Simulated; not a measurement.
# Na3Sb4Au: what a guessed cell relaxes into, part 2 of 3

Aim: relax a trial structure of Na3Sb4Au and see where it ends.

DFT PBE, scalar-relativistic, plane waves, PAW.

### 3 Coarse relaxation

File input.yaml:

```yaml
crystal:
  lattice:
    - [5.46785583, 0.0, 0.0]
    - [0.0, 5.46785583, 0.0]
    - [0.0, 0.0, 5.46785583]
  atoms:
    - { symbol: Na, position: [0.0, 0.5, 0.5] }
    - { symbol: Na, position: [0.5, 0.0, 0.5] }
    - { symbol: Na, position: [0.5, 0.5, 0.0] }
    - { symbol: Sb, position: [0.5, 0.0, 0.0] }
    - { symbol: Sb, position: [0.5, 0.5, 0.5] }
    - { symbol: Sb, position: [0.0, 0.0, 0.5] }
    - { symbol: Sb, position: [0.0, 0.5, 0.0] }
    - { symbol: Au, position: [0.0, 0.0, 0.0] }
basis:
  ecutwfc: 420
kpoints:
  mp_grid: { grid: [4, 4, 4] }
hamiltonian:
  xc: pbe
scf:
  occupations: { method: gaussian, width: 0.1 }
  lower_state_search: "off"
output:
  forces: true
  stress: true
  eigenvalues: true
relax:
  adjacent_minimum: "off"
  f_tol: 0.04
  max_steps: 70
  cell: { stress_tol: 0.4 }
```

Launch:

```sh
> dft run input.yaml --threads 1 --pin off --max-ram 2048MiB --backend cpu --events-out ev --progress --plain --runs-dir out
```

The program printed:

```text
Warning: RAYON_NUM_THREADS=1 ignored (pool sized by the plan → 1); use --threads N
Engine: dft, aarch64-unknown-linux-gnu
Pseudopotentials: kind: paw
Pseudopotential: Na, paw, valence charge 9, recommended cutoff 420 eV (normal), Na.paw
Pseudopotential: Sb, paw, valence charge 15, recommended cutoff 420 eV (normal), Sb.paw
Pseudopotential: Au, paw, valence charge 19, recommended cutoff 420 eV (normal), Au.paw
Functional definition: PBE
  parameter kappa = 0.804
  parameter beta = 0.06672455060314922
  exchange = pbe_x(kappa = kappa, mu = beta*pi^2/3)
  correlation = pbe_c(beta = beta)
Crystal: 8 atoms, lattice volume = 163.475 Å³
Basis set: ecut = 420 eV, 3191 PW (Γ), exchange–correlation on 80×80×80 points (8 copies of the dense FFT grid, shifted against one another)
Bands: 64, of which v1, the nominal top of the filled ones, is band 53 counted from 1 (52 counted from 0)
Symmetry: 48 space group operations
Space group: Pm-3m (ITA 221), of the structure as read, at distance tolerance 5.5e-5 Å
k-points: 10 of 64
Non-local potential: Na, projectors of the file, l = 0: 3, l = 1: 2, l = 2: 1
Non-local potential: Sb, projectors of the file, l = 0: 2, l = 1: 2, l = 2: 2, l = 3: 2
Non-local potential: Au, projectors of the file, l = 0: 3, l = 1: 2, l = 2: 2, l = 3: 1
PAW form: soft (Blöchl's): semilocal exchange-correlation on the pseudo side does not see the compensation charge
PAW one-centre angular grid: Na, 110 points (default); XC on 64 Gauss nodes
PAW one-centre angular grid: Sb, 590 points (default); XC on 64 Gauss nodes
PAW one-centre angular grid: Au, 590 points (default); XC on 64 Gauss nodes
Initial density: superposition of atomic densities (neutral atoms: chi_scale 0, normalization atom), corrected by the library's trained network
Initial wavefunctions: pseudopotential atomic-orbital guess
Functional: x = pbe(κ = 0.804, μ = 0.2195149727645171), c = pbe(β = 0.06672455060314922)
SCF iter   1: F=—  HF=-43541.844175 eV  |F-HF|=—  |Δ(HF+E_count)|=         —  Δρ=3.19e-3  dr2=2.69e-2  ethr=1.77e-3  ⟨swp⟩=7.8  Hψ=2518  notcnv=0  defer=14
preconditioner: auto → Kerker (q_TF=auto, 2.538 Å⁻¹)  [metal: Δε(μ)=0.037 eV  Ē_g=8.810 eV  σ=0.100 eV  W_gap=0.21  n_scr=32 (ndim 8)  ℏωp=16.9 eV  f_vac=0.000  D(μ)=8.92/eV (n_scr^D=80)]
SCF iter   2: F=—  HF=-43541.841428 eV  |F-HF|=—  |Δ(HF+E_count)|=   2.75e-3  Δρ=1.35e-3  dr2=4.77e-3  ethr=2.54e-5  ⟨swp⟩=2.0  Hψ=855  notcnv=0  defer=16
SCF iter   3: F=—  HF=-43541.840669 eV  |F-HF|=—  |Δ(HF+E_count)|=   7.58e-4  Δρ=4.34e-4  dr2=6.26e-4  ethr=4.50e-6  ⟨swp⟩=2.0  Hψ=656  notcnv=0  defer=16
SCF iter   4: F=—  HF=-43541.840548 eV  |F-HF|=—  |Δ(HF+E_count)|=   1.22e-4  Δρ=1.70e-4  dr2=1.08e-4  ethr=5.90e-7  ⟨swp⟩=2.0  Hψ=723  notcnv=0  defer=16
SCF iter   5: F=—  HF=-43541.840513 eV  |F-HF|=—  |Δ(HF+E_count)|=   3.46e-5  Δρ=5.97e-5  dr2=5.24e-6  ethr=1.02e-7  ⟨swp⟩=2.0  Hψ=819  notcnv=0  defer=16
SCF iter   6: F=—  HF=-43541.841013 eV  |F-HF|=—  |Δ(HF+E_count)|=   5.00e-4  Δρ=1.95e-5  dr2=6.40e-7  ethr=4.95e-9  ⟨swp⟩=2.0  Hψ=1092  notcnv=0  defer=16
SCF iter   7: F=-43541.841013 eV  HF=-43541.841013 eV  |F-HF|=6.88e-9  |Δ(HF+E_count)|=   5.19e-8  Δρ=5.52e-6  dr2=4.18e-8  ethr=9.43e-11  ⟨swp⟩=11.6  Hψ=3032  notcnv=0
SCF 1 converged in 7 iterations: F = -43541.841013 eV  dr2 = 4.18e-8
relax step   1: F+E_penalty+E_count = -43541.84101280 eV  Δ(F+E_penalty+E_count) = +0.000e0 eV  max|allowed force component| = 1.055e-28 eV/Å  Δτ_max = 0.0000 Å  P = +21.633 GPa  Ω = 163.475 Å³  (7 SCF iters, dr2 threshold 1.00e-7 eV, accepted)
Crystal: 8 atoms, lattice volume = 188.568 Å³
Basis set: ecut = 420 eV, 3743 PW (Γ), exchange–correlation on 80×80×80 points (8 copies of the dense FFT grid, shifted against one another)
Initial density: handed on by an earlier stage of this run
Initial wavefunctions: those handed on with the density
iter 1 solved again at ethr=1.68e-3 eV; its pass at ethr=3.10e-3 eV (dr2=1.78e0 eV) is discarded
SCF iter   1: F=—  HF=-43544.437731 eV  |F-HF|=—  |Δ(HF+E_count)|=         —  Δρ=1.58e-2  dr2=1.78e0  ethr=1.68e-3  ⟨swp⟩=1.4  Hψ=3474  notcnv=0
preconditioner: auto → Kerker (q_TF=auto, 2.479 Å⁻¹)  [metal: Δε(μ)=0.015 eV  Ē_g=8.434 eV  σ=0.100 eV  W_gap=0.09  n_scr=56 (ndim 8)  ℏωp=15.8 eV  f_vac=0.000  D(μ)=9.18/eV (n_scr^D=80)]
SCF iter   2: F=—  HF=-43544.158833 eV  |F-HF|=—  |Δ(HF+E_count)|=   2.79e-1  Δρ=6.88e-3  dr2=4.28e-1  ethr=1.68e-3  ⟨swp⟩=2.2  Hψ=838  notcnv=0
SCF iter   3: F=—  HF=-43544.072955 eV  |F-HF|=—  |Δ(HF+E_count)|=   8.59e-2  Δρ=2.82e-3  dr2=5.91e-2  ethr=4.04e-4  ⟨swp⟩=2.0  Hψ=794  notcnv=0  defer=26
SCF iter   4: F=—  HF=-43544.058084 eV  |F-HF|=—  |Δ(HF+E_count)|=   1.49e-2  Δρ=8.93e-4  dr2=2.92e-3  ethr=5.58e-5  ⟨swp⟩=2.0  Hψ=1061  notcnv=0  defer=26
SCF iter   5: F=—  HF=-43544.057455 eV  |F-HF|=—  |Δ(HF+E_count)|=   6.28e-4  Δρ=3.56e-4  dr2=4.37e-4  ethr=2.76e-6  ⟨swp⟩=2.0  Hψ=837  notcnv=0  defer=26
SCF iter   6: F=—  HF=-43544.057929 eV  |F-HF|=—  |Δ(HF+E_count)|=   4.74e-4  Δρ=1.22e-4  dr2=2.97e-5  ethr=4.12e-7  ⟨swp⟩=2.0  Hψ=1053  notcnv=0  defer=29
SCF iter   7: F=—  HF=-43544.057920 eV  |F-HF|=—  |Δ(HF+E_count)|=   8.22e-6  Δρ=4.42e-5  dr2=6.40e-6  ethr=2.80e-8  ⟨swp⟩=2.0  Hψ=1087  notcnv=0  defer=31
SCF iter   8: F=-43544.057919 eV  HF=-43544.057920 eV  |F-HF|=4.84e-7  |Δ(HF+E_count)|=   7.57e-7  Δρ=1.73e-5  dr2=7.99e-7  ethr=7.55e-10  ⟨swp⟩=10.6  Hψ=3281  notcnv=0
SCF 2 converged in 8 iterations: F = -43544.057919 eV  dr2 = 7.99e-7
relax step   2: F+E_penalty+E_count = -43544.05791918 eV  Δ(F+E_penalty+E_count) = -2.217e0 eV  max|allowed force component| = 4.930e-29 eV/Å  Δτ_max = 0.0000 Å  P = +8.269 GPa  Ω = 188.568 Å³  energy of the carried Pulay correction = -5.409e-3 eV  (8 SCF iters, dr2 threshold 8.00e-7 eV, accepted)
Crystal: 8 atoms, lattice volume = 208.294 Å³
Basis set: ecut = 420 eV, 4067 PW (Γ), exchange–correlation on 80×80×80 points (8 copies of the dense FFT grid, shifted against one another)
iter 1 solved again at ethr=7.98e-4 eV; its pass at ethr=3.10e-3 eV (dr2=8.46e-1 eV) is discarded
SCF iter   1: F=—  HF=-43544.863691 eV  |F-HF|=—  |Δ(HF+E_count)|=         —  Δρ=1.04e-2  dr2=8.61e-1  ethr=7.98e-4  ⟨swp⟩=1.8  Hψ=2972  notcnv=0
preconditioner: auto → Kerker (q_TF=auto, 2.438 Å⁻¹)  [metal: Δε(μ)=0.025 eV  Ē_g=7.901 eV  σ=0.100 eV  W_gap=0.14  n_scr=56 (ndim 8)  ℏωp=15.0 eV  f_vac=0.000  D(μ)=9.13/eV (n_scr^D=80)]
SCF iter   2: F=—  HF=-43544.730357 eV  |F-HF|=—  |Δ(HF+E_count)|=   1.33e-1  Δρ=4.32e-3  dr2=1.96e-1  ethr=7.98e-4  ⟨swp⟩=2.2  Hψ=837  notcnv=0
SCF iter   3: F=—  HF=-43544.692373 eV  |F-HF|=—  |Δ(HF+E_count)|=   3.80e-2  Δρ=1.88e-3  dr2=3.01e-2  ethr=1.85e-4  ⟨swp⟩=1.3  Hψ=743  notcnv=0  defer=1
SCF iter   4: F=—  HF=-43544.684683 eV  |F-HF|=—  |Δ(HF+E_count)|=   7.69e-3  Δρ=6.24e-4  dr2=1.80e-3  ethr=2.84e-5  ⟨swp⟩=2.0  Hψ=739  notcnv=0  defer=1
SCF iter   5: F=—  HF=-43544.684317 eV  |F-HF|=—  |Δ(HF+E_count)|=   3.66e-4  Δρ=2.87e-4  dr2=2.79e-4  ethr=1.70e-6  ⟨swp⟩=2.0  Hψ=881  notcnv=0  defer=1
SCF iter   6: F=—  HF=-43544.684866 eV  |F-HF|=—  |Δ(HF+E_count)|=   5.50e-4  Δρ=7.41e-5  dr2=2.29e-5  ethr=2.63e-7  ⟨swp⟩=2.0  Hψ=863  notcnv=0  defer=1
SCF iter   7: F=—  HF=-43544.684863 eV  |F-HF|=—  |Δ(HF+E_count)|=   3.21e-6  Δρ=3.26e-5  dr2=4.13e-6  ethr=2.16e-8  ⟨swp⟩=2.0  Hψ=951  notcnv=0  defer=2
SCF iter   8: F=-43544.684863 eV  HF=-43544.684863 eV  |F-HF|=9.44e-8  |Δ(HF+E_count)|=   4.99e-7  Δρ=9.64e-6  dr2=2.85e-7  ethr=7.55e-10  ⟨swp⟩=11.7  Hψ=2740  notcnv=0
SCF 3 converged in 8 iterations: F = -43544.684863 eV  dr2 = 2.85e-7
relax step   3: F+E_penalty+E_count = -43544.68486256 eV  Δ(F+E_penalty+E_count) = -6.269e-1 eV  max|allowed force component| = 5.080e-29 eV/Å  Δτ_max = 0.0000 Å  P = +2.425 GPa  Ω = 208.294 Å³  energy of the carried Pulay correction = -9.152e-3 eV  (8 SCF iters, dr2 threshold 8.00e-7 eV, accepted)
[... 12 lines left out ...]
relax step   4: F+E_penalty+E_count = -43544.76462369 eV  Δ(F+E_penalty+E_count) = -7.976e-2 eV  max|allowed force component| = 2.564e-29 eV/Å  Δτ_max = 0.0000 Å  P = +0.398 GPa  Ω = 217.738 Å³  energy of the carried Pulay correction = -1.081e-2 eV  (7 SCF iters, dr2 threshold 8.00e-7 eV, accepted)
[... 12 lines left out ...]
relax step   5: F+E_penalty+E_count = -43544.79915727 eV  Δ(F+E_penalty+E_count) = -3.453e-2 eV  max|allowed force component| = 3.683e-29 eV/Å  Δτ_max = 0.0000 Å  P = +0.782 GPa  Ω = 217.738 Å³  stress off target by 7.82e-1 GPa  SCF on the basis re-selected at this cell (its energy is not comparable with the rows above)  (7 SCF iters)
[... 12 lines left out ...]
relax step   6: F+E_penalty+E_count = -43544.80983744 eV  Δ(F+E_penalty+E_count) = -1.068e-2 eV  max|allowed force component| = 1.404e-29 eV/Å  Δτ_max = 0.0000 Å  P = +0.163 GPa  Ω = 221.590 Å³  energy of the carried Pulay correction = -5.625e-4 eV  (6 SCF iters, dr2 threshold 8.00e-7 eV, accepted)
iter 1 solved again at ethr=1.53e-7 eV; its pass at ethr=3.10e-3 eV (dr2=1.62e-4 eV) is discarded
SCF iter   1: F=—  HF=-43544.809878 eV  |F-HF|=—  |Δ(HF+E_count)|=         —  Δρ=1.29e-4  dr2=1.66e-6  ethr=1.53e-7  ⟨swp⟩=3.6  Hψ=4032  notcnv=0
preconditioner: auto → Kerker (q_TF=auto, 2.413 Å⁻¹)  [metal: Δε(μ)=0.041 eV  Ē_g=7.433 eV  σ=0.100 eV  W_gap=0.22  n_scr=56 (ndim 8)  ℏωp=14.5 eV  f_vac=0.000  D(μ)=9.85/eV (n_scr^D=80)]
SCF iter   2: F=—  HF=-43544.810255 eV  |F-HF|=—  |Δ(HF+E_count)|=   3.78e-4  Δρ=6.56e-5  dr2=6.93e-7  ethr=1.56e-9  ⟨swp⟩=2.1  Hψ=1140  notcnv=0
SCF iter   3: F=—  HF=-43544.810375 eV  |F-HF|=—  |Δ(HF+E_count)|=   1.19e-4  Δρ=1.61e-5  dr2=1.29e-7  ethr=6.54e-10  ⟨swp⟩=1.9  Hψ=702  notcnv=0
SCF iter   4: F=—  HF=-43544.810382 eV  |F-HF|=—  |Δ(HF+E_count)|=   6.93e-6  Δρ=2.66e-6  dr2=2.91e-8  ethr=1.21e-10  ⟨swp⟩=2.0  Hψ=765  notcnv=0
SCF iter   5: F=-43544.810382 eV  HF=-43544.810382 eV  |F-HF|=2.01e-8  |Δ(HF+E_count)|=   3.81e-9  Δρ=1.31e-6  dr2=4.38e-9  ethr=4.83e-12  ⟨swp⟩=5.5  Hψ=2472  notcnv=0
SCF 7 converged in 5 iterations: F = -43544.810382 eV  dr2 = 4.38e-9
relax step   7: F+E_penalty+E_count = -43544.81038177 eV  Δ(F+E_penalty+E_count) = -5.443e-4 eV  max|allowed force component| = 2.184e-29 eV/Å  Δτ_max = 0.0000 Å  P = +0.158 GPa  Ω = 221.590 Å³  stress off target by 1.58e-1 GPa  SCF on the basis re-selected at this cell (its energy is not comparable with the rows above)  (5 SCF iters)
basis re-selected at this cell: Δ(F+E_penalty+E_count) = -5.443e-4 eV, ΔP = -0.005 GPa vs the last step (what re-selecting the basis moved, of the pressure what is left beyond the Pulay correction that the steps carried, after the strain that the cell walked since its last selection, with what the two solves' SCF thresholds leave and, on support functions, any second-order correction that the steps lacked; it is no measure of the basis error at this ecutwfc). This SCF's stress stands 1.58e-1 GPa from its target on what of the cell is left free (relax.cell.stress_tol is 4.00e-1 GPa) and its largest allowed force component is 2.18e-29 eV/Å (relax.f_tol is 4.00e-2 eV/Å): within both
SCF converged after 5 iterations
Free energy (F): -43544.810382 eV
Harris-Foulkes:  -43544.810382 eV  (|F-HF|=2.01e-8)
Internal energy: -43544.761137 eV  (E = F + TS)
E sigma→0 (E₀):  -43544.785759 eV
Entropy (-TS):   -0.049245 eV (-6.156 meV/atom)
Fermi energy:    7.233621 eV
--- Per-component energies (eV) ---
  E_band       = -1793.601062
  E_kinetic    = 1790.340175
  E_local      = -13261.412387  (includes V_loc(G=0)·N_el)
  E_nonlocal   = 1866.753749
  E_hartree    = 5535.608903
  E_xc         = -895.165877
  E_vxc        = -805.539767  (∫ρ·V_xc dr)
  E_paw        = -28795.183619  (= ΣΔE_a)
  E_vpaw       = -2454.962465  (= ΣTr[D̂ρ^β])
  E_aug_tail   = 0.001314  (compensation charges beyond the density's cutoff)
  E_ewald      = -9785.703395
  E_smearing   = -0.049245  (= −TS)
  E_closure    = 0.000000  (closes the sum)
  Σ components = -43544.810382   (vs F -43544.810382, Δ=0.00e0)
--- Forces (eV/Å), atoms counted from 1 ---
  atom   1  Na    -0.00000000     0.00000000     0.00000000
  atom   2  Na     0.00000000     0.00000000    -0.00000000
  atom   3  Na     0.00000000    -0.00000000     0.00000000
  atom   4  Sb    -0.00000000     0.00000000     0.00000000
  atom   5  Sb    -0.00000000     0.00000000    -0.00000000
  atom   6  Sb    -0.00000000    -0.00000000     0.00000000
  atom   7  Sb     0.00000000     0.00000000    -0.00000000
  atom   8  Au    -0.00000000     0.00000000     0.00000000
  max |Σ_I F_I| component: 4.40e-29 eV/Å
--- Stress (GPa, compression-positive) ---
        0.158237      -0.000000       0.000000
       -0.000000       0.158237      -0.000000
        0.000000      -0.000000       0.158237
  P = ⅓ Tr σ = 0.1582 GPa (1.582 kbar)
--- Band table (eV; the first three rows and the last of 10) ---
  k-point 0: bands = ["-98.0769", "-49.5042", "-49.5042", "-49.5042", "-44.2483", "-44.2480", "-44.2480", "-21.4605", "-21.4572", "-21.4572", "-21.4318", "-21.4318", "-21.4318", "-21.4250", "-21.4250", "-21.4250", "-21.3835", "-21.3835", "-21.3802", "-21.3647", "-21.3647", "-21.3647", "-21.3585", "-21.3585", "-21.3404", "-21.3404", "-21.3404", "-16.1895", "-16.1895", "-16.1895", "-16.1844", "-16.1844", "-16.1844", "-16.1814", "-16.1814", "-16.1814", "-2.6087", "-1.1662", "-1.1662", "-0.9856", "3.4888", "3.4888", "3.4888", "3.8970", "3.8970", "4.3102", "4.3102", "4.3102", "6.5426", "6.5426", "6.5426", "6.5607", "6.8275", "6.8275", "6.8275", "8.5078", "8.5078", "8.5078", "10.8504", "10.8504", "11.4050", "11.4050", "11.4050", "11.9231"]
  k-point 1: bands = ["-98.0769", "-49.5042", "-49.5041", "-49.5041", "-44.2482", "-44.2480", "-44.2480", "-21.4600", "-21.4573", "-21.4571", "-21.4318", "-21.4308", "-21.4308", "-21.4260", "-21.4260", "-21.4250", "-21.3838", "-21.3831", "-21.3808", "-21.3647", "-21.3645", "-21.3645", "-21.3590", "-21.3585", "-21.3406", "-21.3406", "-21.3404", "-16.1888", "-16.1888", "-16.1876", "-16.1845", "-16.1845", "-16.1837", "-16.1819", "-16.1818", "-16.1818", "-2.4235", "-1.3500", "-1.1462", "-0.9641", "3.1119", "3.4075", "3.4075", "3.4899", "3.9015", "4.5765", "4.5765", "5.0575", "5.5676", "6.1827", "6.1827", "6.5222", "6.9360", "6.9360", "7.3939", "8.1802", "8.1802", "8.8155", "11.4998", "11.5807", "11.7343", "12.3417", "12.3417", "12.9700"]
  k-point 2: bands = ["-98.0769", "-49.5042", "-49.5042", "-49.5042", "-44.2481", "-44.2481", "-44.2480", "-21.4596", "-21.4574", "-21.4570", "-21.4318", "-21.4284", "-21.4284", "-21.4283", "-21.4283", "-21.4250", "-21.3841", "-21.3824", "-21.3820", "-21.3647", "-21.3643", "-21.3643", "-21.3595", "-21.3586", "-21.3409", "-21.3409", "-21.3404", "-16.1880", "-16.1880", "-16.1848", "-16.1848", "-16.1842", "-16.1841", "-16.1830", "-16.1822", "-16.1822", "-2.0528", "-1.7677", "-1.1259", "-0.8842", "2.6497", "3.3444", "3.3444", "3.4909", "3.9066", "5.0132", "5.0132", "5.2115", "5.5950", "5.5950", "6.1052", "6.2683", "6.3204", "7.3106", "7.3106", "7.6902", "7.6902", "10.7212", "11.8862", "12.1455", "12.7929", "12.9454", "13.1633", "13.9555"]
  k-point 9: bands = ["-98.0769", "-49.5042", "-49.5042", "-49.5042", "-44.2480", "-44.2480", "-44.2480", "-21.4576", "-21.4576", "-21.4576", "-21.4289", "-21.4289", "-21.4289", "-21.4279", "-21.4279", "-21.4279", "-21.3836", "-21.3836", "-21.3836", "-21.3655", "-21.3650", "-21.3650", "-21.3587", "-21.3587", "-21.3408", "-21.3408", "-21.3408", "-16.1944", "-16.1887", "-16.1887", "-16.1887", "-16.1786", "-16.1786", "-16.1781", "-16.1781", "-16.1781", "-1.2978", "-1.2978", "-1.2978", "-1.1966", "2.0568", "2.7515", "2.7515", "3.0404", "3.0404", "3.0404", "4.6243", "4.6243", "4.6243", "7.8868", "7.8868", "7.8868", "8.0643", "8.0643", "8.0643", "9.5361", "9.5361", "11.2802", "11.2802", "11.2802", "11.6715", "12.3464", "12.8563", "12.8563"]
--- Relaxed structure (5 steps of the walk, 5 accepted, 2 SCFs on fresh bases) ---
  F+E_penalty+E_count = -43544.81038177 eV   max|allowed force component| = 2.184e-29 eV/Å   (the final SCF, on the basis selected at the relaxed cell)
  cell:  # Å, volume = 221.5903 Å³
    - [6.051321357039633, -2.066362336165472e-33, 2.0543252740130518e-33]
    - [-1.0391996991589463e-33, 6.051321357039633, -4.49383653690355e-34]
    - [5.1358131850326285e-33, -4.49383653690355e-34, 6.051321357039633]
  atoms:
    - { symbol: Na, position: [-5.270264365948195e-46, 0.5, 0.5] }
    - { symbol: Na, position: [0.5, -1.1959552971778539e-46, 0.5] }
    - { symbol: Na, position: [0.5, 0.5, 2.9714728940920994e-46] }
    - { symbol: Sb, position: [0.5, -8.488700719252813e-47, 3.153862357908791e-47] }
    - { symbol: Sb, position: [0.5, 0.5, 0.5] }
    - { symbol: Sb, position: [2.7112525219175233e-46, -2.6378584029783916e-46, 0.5] }
    - { symbol: Sb, position: [1.3349925173968499e-46, 0.5, 8.841505660984983e-48] }
    - { symbol: Au, position: [4.126372618115329e-46, -2.117307799803226e-46, -1.6467949554025097e-46] }
```

Wall time 67 s (1 thread of Arm Neoverse V1, shared host); peak memory 0.52 GiB.

Relaxation path:

```
step  energy from step 1 (eV/cell)  largest force component (eV/Å)  pressure (GPa)  volume (Å³)
   1                        0.0000                          0.0000           21.63       163.47
   2                       -2.2169                          0.0000            8.27       188.57
   3                       -2.8439                          0.0000            2.43       208.29
   4                       -2.9236                          0.0000            0.40       217.74
   5                       -2.9581                          0.0000            0.78       217.74
   6                       -2.9688                          0.0000            0.16       221.59
   7                       -2.9694                          0.0000            0.16       221.59
```

Step 1 is the start. Steps 5, 7 each repeat the geometry before them on a plane-wave basis chosen anew, so the energy can jump there without any move.

|  | before | after | change |
| --- | --- | --- | --- |
| a (Å) | 5.468 | 6.051 | +10.7 % |
| b (Å) | 5.468 | 6.051 | +10.7 % |
| c (Å) | 5.468 | 6.051 | +10.7 % |
| volume (Å³/atom) | 20.43 | 27.70 | +35.5 % |
| shortest distance (Å) | 2.734 | 3.026 | +10.7 % |
| space group (0.01 Å) | Pm-3m | Pm-3m | same |

The run keeps the 48 symmetry operations of the start, so it could not have lowered the symmetry.

[end of part 2 of 3]
